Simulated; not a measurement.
# Rb2ZrF6: one candidate structure, part 2 of 2

Aim: relax Rb2ZrF6 from this start, structure reported for this formula (P-3m1, No. 164), and see where it ends.

DFT r2SCAN, scalar-relativistic, plane waves, PAW.

## (4) Relaxing cell and atoms

input.yaml

```yaml
crystal:
  lattice:
    - [6.1308142787, 0.0, 0.0]
    - [-3.0654071393, 5.3094409112, 0.0]
    - [0.0, 0.0, 4.7547210525]
  atoms:
    - { symbol: Rb, position: [0.3333333333, 0.6666666667, 0.6943609998] }
    - { symbol: Rb, position: [0.6666666667, 0.3333333333, 0.3056390002] }
    - { symbol: Zr, position: [0.0, 0.0, 0.0] }
    - { symbol: F, position: [0.1592403014, 0.8407596986, 0.2311143069] }
    - { symbol: F, position: [0.1592403014, 0.3184806028, 0.2311143069] }
    - { symbol: F, position: [0.6815193972, 0.8407596986, 0.2311143069] }
    - { symbol: F, position: [0.8407596986, 0.1592403014, 0.7688856931] }
    - { symbol: F, position: [0.3184806028, 0.1592403014, 0.7688856931] }
    - { symbol: F, position: [0.8407596986, 0.6815193972, 0.7688856931] }
basis:
  ecutwfc: 500
kpoints:
  mp_grid: { grid: [6, 6, 6] }
hamiltonian:
  xc: r2scan
scf:
  occupations: { method: gaussian, width: 0.02 }
output:
  forces: true
  stress: true
  eigenvalues: true
relax:
  adjacent_minimum: "off"
  f_tol: 0.01
  max_steps: 80
  cell: { stress_tol: 0.05 }
```

On the command line:

```console
$ dft run input.yaml --threads 1 --pin off --max-ram 2560MiB --backend cpu --events-out ev --progress --plain --runs-dir out
```

Standard output, shortened:

```text
Warning: RAYON_NUM_THREADS=1 ignored (pool sized by the plan → 1); use --threads N
[...]
Pseudopotentials: kind: paw
Pseudopotential: Rb, paw, valence charge 9, recommended cutoff 500 eV (meta_gga), Rb.paw
Pseudopotential: Zr, paw, valence charge 12, recommended cutoff 500 eV (meta_gga), Zr.paw
Pseudopotential: F, paw, valence charge 7, recommended cutoff 500 eV (meta_gga), F.paw
Functional definition: r2SCAN
[...]
Crystal: 9 atoms, lattice volume = 154.772 Å³
Basis set: ecut = 500 eV, 3917 PW (Γ), exchange–correlation on 180×180×144 points (64 copies of the dense FFT grid, shifted against one another)
Bands: 45, of which v1, the nominal top of the filled ones, is band 36 counted from 1 (35 counted from 0)
Symmetry: 12 space group operations
Space group: P-3m1 (ITA 164), of the structure as read, at distance tolerance 5.4e-5 Å
k-points: 34 of 216
[...]
  cell:  # Å, volume = 154.9547 Å³
    - [6.126874216394441, -2.8849114983552052e-11, 7.179141640537165e-19]
    - [-3.063437108172237, 5.306028717203887, -1.925929944387236e-34]
    - [5.567745872836372e-19, 3.214539578426553e-19, 4.766462946811978]
  atoms:
    - { symbol: Rb, position: [0.33333333333333326, 0.6666666666666666, 0.6979250499669511] }
    - { symbol: Rb, position: [0.6666666666666666, 0.3333333333333333, 0.3020749500330486] }
    - { symbol: Zr, position: [1.2603106794933075e-20, 1.3613513370080176e-20, 3.040352695111842e-20] }
    - { symbol: F, position: [0.15921114085014304, 0.8407888591498568, 0.23066406095309192] }
    - { symbol: F, position: [0.159211140850143, 0.318422281700286, 0.23066406095309192] }
    - { symbol: F, position: [0.6815777182997139, 0.8407888591498569, 0.23066406095309192] }
    - { symbol: F, position: [0.8407888591498569, 0.159211140850143, 0.7693359390469079] }
    - { symbol: F, position: [0.3184222817002861, 0.15921114085014304, 0.7693359390469079] }
    - { symbol: F, position: [0.8407888591498569, 0.6815777182997137, 0.7693359390469079] }
```

Wall time 2.1 min (1 thread of Arm Neoverse V1, shared host); peak memory 0.85 GiB.

The steps of the relaxation:

```csv
step,E - E(step 1) (eV/cell),largest force component (eV/Å),pressure (GPa),volume (Å³)
1,0.0000,0.0342,-0.02,154.77
2,-0.0005,0.0173,-0.01,154.92
3,-0.0007,0.0037,0.00,154.95
4,-0.0008,0.0037,0.00,154.95
```

Step 1 is the start. Step 4 repeats the geometry before it on a plane-wave basis chosen anew for that cell, so its energy need not be comparable with the rows above.

|  | before | after | change |
| --- | --- | --- | --- |
| a (Å) | 6.131 | 6.127 | -0.1 % |
| b (Å) | 6.131 | 6.127 | -0.1 % |
| c (Å) | 4.755 | 4.766 | +0.2 % |
| volume (Å³/atom) | 17.20 | 17.22 | +0.1 % |
| shortest distance (Å) | 2.017 | 2.016 | 0.0 % |
| space group (0.01 Å) | P-3m1 | P-3m1 | same |

The run keeps the 12 symmetry operations of the start, so it could not have lowered the symmetry.

## (5) Changed: chi_scale 0.1, n_extra_bands 1

input.yaml

```yaml
crystal:
  lattice:
    - [6.1268742164, 0.0, 0.0]
    - [-3.0634371082, 5.3060287172, 0.0]
    - [0.0, 0.0, 4.7664629468]
  atoms:
    - { symbol: Rb, position: [0.3333333333, 0.6666666667, 0.69792505] }
    - { symbol: Rb, position: [0.6666666667, 0.3333333333, 0.30207495] }
    - { symbol: Zr, position: [0.0, 0.0, 0.0] }
    - { symbol: F, position: [0.1592111409, 0.8407888591, 0.230664061] }
    - { symbol: F, position: [0.1592111409, 0.3184222817, 0.230664061] }
    - { symbol: F, position: [0.6815777183, 0.8407888591, 0.230664061] }
    - { symbol: F, position: [0.8407888591, 0.1592111409, 0.769335939] }
    - { symbol: F, position: [0.3184222817, 0.1592111409, 0.769335939] }
    - { symbol: F, position: [0.8407888591, 0.6815777183, 0.769335939] }
basis:
  ecutwfc: 500
kpoints:
  mp_grid: { grid: [6, 6, 6] }
hamiltonian:
  xc: r2scan
scf:
  occupations: { method: gaussian, width: 0.02 }
  initial_density: { chi_scale: 0.1 }
  n_extra_bands: 1
output:
  forces: true
  eigenvalues: true
  stress: true
```

On the command line:

```console
$ dft run input.yaml --threads 1 --pin off --max-ram 2560MiB --backend cpu --events-out ev --progress --plain --runs-dir out
```

Standard output, shortened:

```text
Warning: RAYON_NUM_THREADS=1 ignored (pool sized by the plan → 1); use --threads N
scf.n_extra_bands = 1 over 36 filled bands (N_el = 72.0): the run solves 37 bands
[...]
[... 5 set-up lines as earlier in the session ...]
[...]
Crystal: 9 atoms, lattice volume = 154.955 Å³
Basis set: ecut = 500 eV, 3917 PW (Γ), exchange–correlation on 180×180×144 points (64 copies of the dense FFT grid, shifted against one another)
Bands: 37, of which v1, the nominal top of the filled ones, is band 36 counted from 1 (35 counted from 0)
[... 2 set-up lines as earlier in the session ...]
[...]
SCF converged after 9 iterations
Free energy (F): -15625.249970 eV
[...]
E sigma→0 (E₀):  -15625.249970 eV
Fermi energy:    4.954588 eV
[...]
--- Forces (eV/Å), atoms counted from 1 ---
  atom   1  Rb     0.00000000     0.00000000    -0.00130873
  atom   2  Rb    -0.00000000    -0.00000000     0.00130873
  atom   3  Zr     0.00000000     0.00000000     0.00000000
  atom   4  F     -0.00024887     0.00014368     0.00368464
  atom   5  F     -0.00000000    -0.00028737     0.00368464
  atom   6  F      0.00024887     0.00014368     0.00368464
  atom   7  F      0.00024887    -0.00014368    -0.00368464
  atom   8  F     -0.00024887    -0.00014368    -0.00368464
[...]
--- Stress (GPa, compression-positive) ---
       -0.007925       0.000000       0.000000
        0.000000      -0.007925       0.000000
        0.000000       0.000000       0.014721
  P = ⅓ Tr σ = -0.0004 GPa (-0.004 kbar)
--- Band table (eV; the first three rows and the last of 34) ---
[...]
```

Wall time 31 s (1 thread of Arm Neoverse V1, shared host); peak memory 0.77 GiB.

```
    run     ending  energy change  pressure (GPa)  gap (eV)  force (eV/Å)  cycles     time
 step 4  converged              0             0.0      7.61          0.00       -  2.1 min
variant  converged   0.0 meV/atom             0.0      7.61          0.00       9     31 s
```

With the changed start and band count the energy agrees within 0.5 meV/atom.

## (6) Results

This closing draws on all 2 parts. Changes of volume or cell count from the first structure of part 1.

Formation energies count from the elements, computed with the same settings in runs not shown here.

```
                          quantity                                                                       value
                              cell  a = 6.127 Å, b = 6.127 Å, c = 4.766 Å, α = 90.00°, β = 90.00°, γ = 120.00°
                       space group                                                             P-3m1 (No. 164)
                            volume                                                               17.22 Å³/atom
                   gap on the mesh                                                                     7.61 eV
formation energy from the elements                                                              -3.678 eV/atom
```

In words: The space group stayed P-3m1, and from the first guess the volume went from 17.60 to 17.22 Å³/atom. With -3.68 eV/atom it lies under the elements, which doesn't yet make it stable against other compounds of them.

These are semilocal Kohn-Sham gaps, which aren't the measured quantity. Such gaps usually fall short of the measured ones.
